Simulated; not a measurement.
**Zr: a line through an energy map**

Aim: follow the energy of Zr (Im-3m, No. 229; 1 atom in the cell) along one coordinate, strain +e along z and -e/2 along x and y, with the other held at strain +e along x and -e along y = −15 %.

Program: an electronic-structure code. Level of theory: DFT PBE, scalar-relativistic, plane waves, PAW. These are calculated values, not measurements.

## (1) Starting point

The structure is cubic, space group Im-3m (No. 229). Conventional cell: a = 3.575 Å, b = 3.575 Å, c = 3.575 Å, α = 90.00°, β = 90.00°, γ = 90.00°. Around Zr (site symmetry m-3m) lie 8 Zr at 3.10 Å.

Coordinates:

```xyz
1
Lattice="-1.7873 1.7873 1.7873 1.7873 -1.7873 1.7873 1.7873 1.7873 -1.7873" Properties=species:S:1:pos:R:3 pbc="T T T"
Zr    0.0000    0.0000    0.0000
```

It is the result of an earlier relaxation at this level (volume 22.84 Å³/atom; gap on the mesh: none (metal)).

## (2) The scan

The energy is mapped over two homogeneous strains (x along [1 0 0], y along [0 1 0], z along [0 0 1] of the conventional cell).

- strain +e along x and -e along y: 7 values from −15 to 15 %
- strain +e along z and -e/2 along x and y: 7 values from −7.00 to 7.00 %

Nothing else is relaxed (symmetry fixes all fractional coordinates). Energies count from the relaxed crystal. Points are written as (first, second).

## (3) The run at (−15 %, −7.00 %)

input.yaml

```yaml
crystal:
  lattice:
    - [-1.5817436637, 2.1179279564, 1.6621713076]
    - [1.5817436637, -2.1179279564, 1.6621713076]
    - [1.5817436637, 2.1179279564, -1.6621713076]
  atoms:
    - { symbol: Zr, position: [0.0, 0.0, 0.0] }
basis:
  ecutwfc: 420
kpoints:
  mp_grid: { grid: [18, 18, 18] }
hamiltonian:
  xc: pbe
scf:
  occupations: { method: gaussian, width: 0.15 }
output:
  forces: true
  stress: true
  eigenvalues: true
```

On the command line:

```bash
$ dft run input.yaml --threads 1 --pin off --max-ram 2048MiB --backend cpu --events-out ev --progress --plain --runs-dir out
```

The log of the run, shortened:

```text
Warning: RAYON_NUM_THREADS=1 ignored (pool sized by the plan → 1); use --threads N
[...]
Pseudopotentials: kind: paw
Pseudopotential: Zr, paw, valence charge 12, recommended cutoff 420 eV (normal), Zr.paw
Functional definition: PBE
[...]
Crystal: 1 atoms, lattice volume = 22.273 Å³
Basis set: ecut = 420 eV, 431 PW (Γ), exchange–correlation on 48×48×48 points (8 copies of the dense FFT grid, shifted against one another)
Bands: 10, of which v1, the nominal top of the filled ones, is band 6 counted from 1 (5 counted from 0)
Symmetry: 8 space group operations
Space group: Immm (ITA 71), of the structure as read, at distance tolerance 2.8e-5 Å
k-points: 865 of 5832
[...]
SCF iter   1: F=—  HF=-4183.781278 eV  |F-HF|=—  |Δ(HF+E_count)|=         —  Δρ=2.67e-3  dr2=9.43e-4  ethr=1.77e-3  ⟨swp⟩=5.0  Hψ=48549  notcnv=0
[...]
SCF iter   6: F=-4183.781149 eV  HF=-4183.781149 eV  |F-HF|=2.42e-10  |Δ(HF+E_count)|=   2.10e-9  Δρ=1.45e-6  dr2=3.86e-10  ethr=4.93e-11  ⟨swp⟩=1.6  Hψ=26490  notcnv=0
[...]
SCF converged after 6 iterations
Free energy (F): -4183.781149 eV
[...]
E sigma→0 (E₀):  -4183.772541 eV
Entropy (-TS):   -0.017215 eV (-17.215 meV/atom)
Fermi energy:    14.598789 eV
[...]
--- Forces (eV/Å), atoms counted from 1 ---
  atom   1  Zr     0.00000000    -0.00000000    -0.00000000
[...]
--- Stress (GPa, compression-positive) ---
        4.685809       0.000000       0.000000
        0.000000       4.596198       0.000000
        0.000000       0.000000       1.936003
  P = ⅓ Tr σ = 3.7393 GPa (37.393 kbar)
--- Band table (eV; the first three rows and the last of 865) ---
  k-point 0: bands = ["-33.9780", "-11.4636", "-11.4284", "-11.4032", "9.0190", "15.0675", "15.7422", "16.1341", "17.5871", "18.6962"]
[...]
```

It took 8.8 s on 1 thread of Arm Neoverse V2, shared host; peak memory 0.47 GiB.

That is −19.2 meV/atom from the zero.

## (4) The run at (−15 %, −4.67 %)

input.yaml

```yaml
crystal:
  lattice:
    - [-1.5609218403, 2.0971061331, 1.7038149543]
    - [1.5609218403, -2.0971061331, 1.7038149543]
    - [1.5609218403, 2.0971061331, -1.7038149543]
  atoms:
    - { symbol: Zr, position: [0.0, 0.0, 0.0] }
basis:
  ecutwfc: 420
kpoints:
  mp_grid: { grid: [18, 18, 18] }
hamiltonian:
  xc: pbe
scf:
  occupations: { method: gaussian, width: 0.15 }
output:
  forces: true
  stress: true
  eigenvalues: true
```

On the command line:

```bash
$ dft run input.yaml --threads 1 --pin off --max-ram 2048MiB --backend cpu --events-out ev --progress --plain --runs-dir out
```

The log of the run:

```text
[... 29 lines left out ...]
SCF 1 converged in 6 iterations: F = -4183.773585 eV  dr2 = 5.41e-10
SCF converged after 6 iterations
Free energy (F): -4183.773585 eV
Harris-Foulkes:  -4183.773585 eV  (|F-HF|=1.96e-10)
Internal energy: -4183.755972 eV  (E = F + TS)
E sigma→0 (E₀):  -4183.764778 eV
Entropy (-TS):   -0.017613 eV (-17.613 meV/atom)
Fermi energy:    14.545407 eV
--- Per-component energies (eV) ---
  E_band       = -87.617821
  E_kinetic    = 334.025636
  E_local      = -608.483642  (includes V_loc(G=0)·N_el)
  E_nonlocal   = 80.923221
  E_hartree    = 188.956452
  E_xc         = -161.872054
  E_vxc        = -191.239504  (∫ρ·V_xc dr)
  E_paw        = -2954.286162  (= ΣΔE_a)
  E_vpaw       = -80.756431  (= ΣTr[D̂ρ^β])
  E_aug_tail   = 0.000025  (compensation charges beyond the density's cutoff)
  E_ewald      = -1063.019447
  E_smearing   = -0.017613  (= −TS)
  E_closure    = 0.000000  (closes the sum)
  Σ components = -4183.773585   (vs F -4183.773585, Δ=0.00e0)
--- Forces (eV/Å), atoms counted from 1 ---
  atom   1  Zr     0.00000000     0.00000000    -0.00000000
  max |Σ_I F_I| component: 3.08e-32 eV/Å
--- Stress (GPa, compression-positive) ---
        4.922597       0.000000       0.000000
        0.000000       3.083542       0.000000
        0.000000       0.000000       1.994916
  P = ⅓ Tr σ = 3.3337 GPa (33.337 kbar)
--- Band table (eV; the first three rows and the last of 865) ---
  k-point 0: bands = ["-34.0028", "-11.5012", "-11.4598", "-11.4040", "8.9995", "14.7844", "15.9572", "16.0974", "17.4850", "18.8089"]
  k-point 1: bands = ["-33.9971", "-11.5079", "-11.4798", "-11.4269", "9.1115", "14.8364", "15.8654", "16.1445", "17.4252", "18.7165"]
  k-point 2: bands = ["-33.9804", "-11.5750", "-11.5272", "-11.4538", "9.4346", "14.9647", "15.5703", "16.3443", "17.2994", "18.4832"]
  k-point 864: bands = ["-33.7450", "-12.4621", "-12.0663", "-11.8361", "11.4728", "12.0993", "18.9035", "20.0512", "20.5076", "20.6600"]
```

Wall time 8.4 s (1 thread of Arm Neoverse V2, shared host); peak memory 0.47 GiB.

Energy on the map's scale: −11.6 meV/atom.

## (5) Point (−15 %, −2.33 %)

input.yaml

```yaml
crystal:
  lattice:
    - [-1.5400106529, 2.0761949457, 1.7456373292]
    - [1.5400106529, -2.0761949457, 1.7456373292]
    - [1.5400106529, 2.0761949457, -1.7456373292]
  atoms:
    - { symbol: Zr, position: [0.0, 0.0, 0.0] }
basis:
  ecutwfc: 420
kpoints:
  mp_grid: { grid: [18, 18, 18] }
hamiltonian:
  xc: pbe
scf:
  occupations: { method: gaussian, width: 0.15 }
output:
  forces: true
  stress: true
  eigenvalues: true
  write_density: true
  write_potential: true
  elf: true
  volumetric_format: npy
```

On the command line:

```bash
$ dft run input.yaml --threads 1 --pin off --max-ram 2048MiB --backend cpu --events-out ev --progress --plain --runs-dir out
```

The log of the run:

```text
[... 29 lines left out ...]
SCF 1 converged in 6 iterations: F = -4183.767762 eV  dr2 = 3.10e-10
SCF converged after 6 iterations
Free energy (F): -4183.767762 eV
Harris-Foulkes:  -4183.767762 eV  (|F-HF|=6.28e-11)
Internal energy: -4183.751146 eV  (E = F + TS)
E sigma→0 (E₀):  -4183.759454 eV
Entropy (-TS):   -0.016616 eV (-16.616 meV/atom)
Fermi energy:    14.505858 eV
--- Per-component energies (eV) ---
  E_band       = -87.757261
  E_kinetic    = 334.056814
  E_local      = -610.179325  (includes V_loc(G=0)·N_el)
  E_nonlocal   = 81.004556
  E_hartree    = 189.691095
  E_xc         = -161.866937
  E_vxc        = -191.237167  (∫ρ·V_xc dr)
  E_paw        = -2954.309517  (= ΣΔE_a)
  E_vpaw       = -80.784247  (= ΣTr[D̂ρ^β])
  E_aug_tail   = 0.000025  (compensation charges beyond the density's cutoff)
  E_ewald      = -1062.147859
  E_smearing   = -0.016616  (= −TS)
  E_closure    = 0.000000  (closes the sum)
  Σ components = -4183.767762   (vs F -4183.767762, Δ=0.00e0)
--- Forces (eV/Å), atoms counted from 1 ---
  atom   1  Zr     0.00000000     0.00000000     0.00000000
  max |Σ_I F_I| component: 3.08e-33 eV/Å
--- Stress (GPa, compression-positive) ---
        5.205542       0.000000       0.000000
        0.000000       1.721307       0.000000
        0.000000       0.000000       2.132540
  P = ⅓ Tr σ = 3.0198 GPa (30.198 kbar)
--- Band table (eV; the first three rows and the last of 865) ---
  k-point 0: bands = ["-34.0125", "-11.5170", "-11.4746", "-11.3882", "8.9951", "14.5424", "16.0150", "16.1949", "17.4262", "18.9597"]
  k-point 1: bands = ["-34.0064", "-11.5241", "-11.4921", "-11.4154", "9.1101", "14.5958", "15.9862", "16.1802", "17.3556", "18.8561"]
  k-point 2: bands = ["-33.9888", "-11.5781", "-11.5445", "-11.4567", "9.4418", "14.7275", "15.6913", "16.3893", "17.2036", "18.5932"]
  k-point 864: bands = ["-33.7533", "-12.4562", "-12.1272", "-11.8043", "11.4662", "12.0573", "19.0705", "20.0793", "20.4676", "20.6980"]
```

It took 13 s on 1 thread of Arm Neoverse V2, shared host; peak memory 0.46 GiB.

The maps below are laid out on this run's own conventional cell (a, b, c = 3.080, 3.491, 4.152 Å).

Density in a lattice plane of the grid's cell (edges 3.08 and 4.15 Å, at 0.000 of the third edge), which holds Zr.

Ten even steps from ' ' (0.14 e/Å³) to '@' (3.98 e/Å³):
```
%%@@@@%%++::..          ..::++%%@@@@
@@@@%%**--..              ..--**%%@@
##**++--::                  ::--++**
--::::..                      ..::::
                                    
                                    
                                    
                                    
                                    
                                    
                                    
                                    
                                    
                                    
                                    
--::::..                      ..::::
##**++--::                  ::--++**
@@@@%%**--..              ..--**%%@@
%%@@@@%%++::..          ..::++%%@@@@
**%%@@%%++::..          ..::++%%@@%%
```
Columns run along the first of these edges and rows up along the second, over one cell in 18 and 20 even steps from the bottom left corner. Atoms in the plane (fractional): Zr at (0.00, 0.00).

ELF in the same plane.

Ten even steps from '0' (0.00) to '9' (0.78):
```
248997422222479984
889985323332358998
999864234543246899
776532345654323567
332222457775422223
111223567776532211
233345566666554333
555555555555555555
777766554445566777
888766544444566788
777766554445566777
555555555555555555
233345566666554333
111223567776532211
332222457775422223
776532345654323567
999864234543246899
889985323332358998
248997422222479984
016997422222479961
```
Columns run along the first of these edges and rows up along the second, over one cell in 18 and 20 even steps from the bottom left corner. Atoms in the plane (fractional): Zr at (0.00, 0.00).

Both are smooth fields of the valence electrons: close to the nuclei they are not physical.

Outside the cores ELF peaks at 0.66 between the atoms, 2.1 Å from Zr.

On the map this point reads −5.8 meV/atom.

## (6) Changed: ecutwfc 44.1 Ry, dispersion d3bjatm

input.yaml: that of step 5 with these lines changed.

```diff
@@ -8,3 +8,3 @@
 basis:
-  ecutwfc: 420
+  ecutwfc: "44.1 Ry"
 kpoints:
@@ -13,2 +13,3 @@
   xc: pbe
+  dispersion: d3bjatm
 scf:
@@ -17,7 +18,3 @@
   forces: true
+  eigenvalues: true
   stress: true
-  eigenvalues: true
-  write_density: true
-  write_potential: true
-  elf: true
-  volumetric_format: npy
```

On the command line:

```bash
$ dft run input.yaml --threads 1 --pin off --max-ram 2048MiB --backend cpu --events-out ev --progress --plain --runs-dir out
```

The log of the run, shortened:

```text
Warning: RAYON_NUM_THREADS=1 ignored (pool sized by the plan → 1); use --threads N
[...]
[... 3 set-up lines as earlier in the session ...]
[...]
Crystal: 1 atoms, lattice volume = 22.326 Å³
Basis set: ecut = 600.0110667240353 eV, 749 PW (Γ), exchange–correlation on 50×50×50 points (8 copies of the dense FFT grid, shifted against one another)
Bands: 10, of which v1, the nominal top of the filled ones, is band 6 counted from 1 (5 counted from 0)
[... 2 set-up lines as earlier in the session ...]
k-points: 865 of 5832
[...]
SCF iter   1: F=—  HF=-4184.275365 eV  |F-HF|=—  |Δ(HF+E_count)|=         —  Δρ=3.08e-3  dr2=1.22e-3  ethr=1.77e-3  ⟨swp⟩=5.0  Hψ=48672  notcnv=0
[...]
SCF iter   6: F=-4184.275193 eV  HF=-4184.275193 eV  |F-HF|=1.46e-11  |Δ(HF+E_count)|=   1.08e-8  Δρ=1.49e-6  dr2=1.79e-10  ethr=3.79e-10  ⟨swp⟩=2.3  Hψ=30693  notcnv=0
[...]
SCF converged after 6 iterations
Free energy (F): -4184.275193 eV
[...]
E sigma→0 (E₀):  -4184.266884 eV
Entropy (-TS):   -0.016617 eV (-16.617 meV/atom)
Fermi energy:    14.505751 eV
[...]
--- Forces (eV/Å), atoms counted from 1 ---
  atom   1  Zr     0.00000000     0.00000000     0.00000000
[...]
--- Stress (GPa, compression-positive) ---
        1.673024       0.000000       0.000000
        0.000000      -1.736808       0.000000
        0.000000       0.000000      -1.321545
  P = ⅓ Tr σ = -0.4618 GPa (-4.618 kbar)
--- Band table (eV; the first three rows and the last of 865) ---
  k-point 0: bands = ["-34.0130", "-11.5171", "-11.4747", "-11.3883", "8.9948", "14.5423", "16.0149", "16.1948", "17.4262", "18.9597"]
[...]
```

Wall time 15 s (1 thread of Arm Neoverse V2, shared host); peak memory 0.58 GiB.

```
    run     ending                                     energy change  pressure (GPa)  gap (eV)  force (eV/Å)  cycles  time
 step 5  converged                                                 0             3.0      0.00          0.00       6  13 s
variant  converged  -507.4 meV/atom (offset of the dispersion model)            -0.5      0.00          0.00       6  15 s
```

Changing the cutoff and dispersion term moves the energy by -507.4 meV/atom, and the pressure goes from 3.0 to -0.5 GPa.

[end of part 1 of 2]
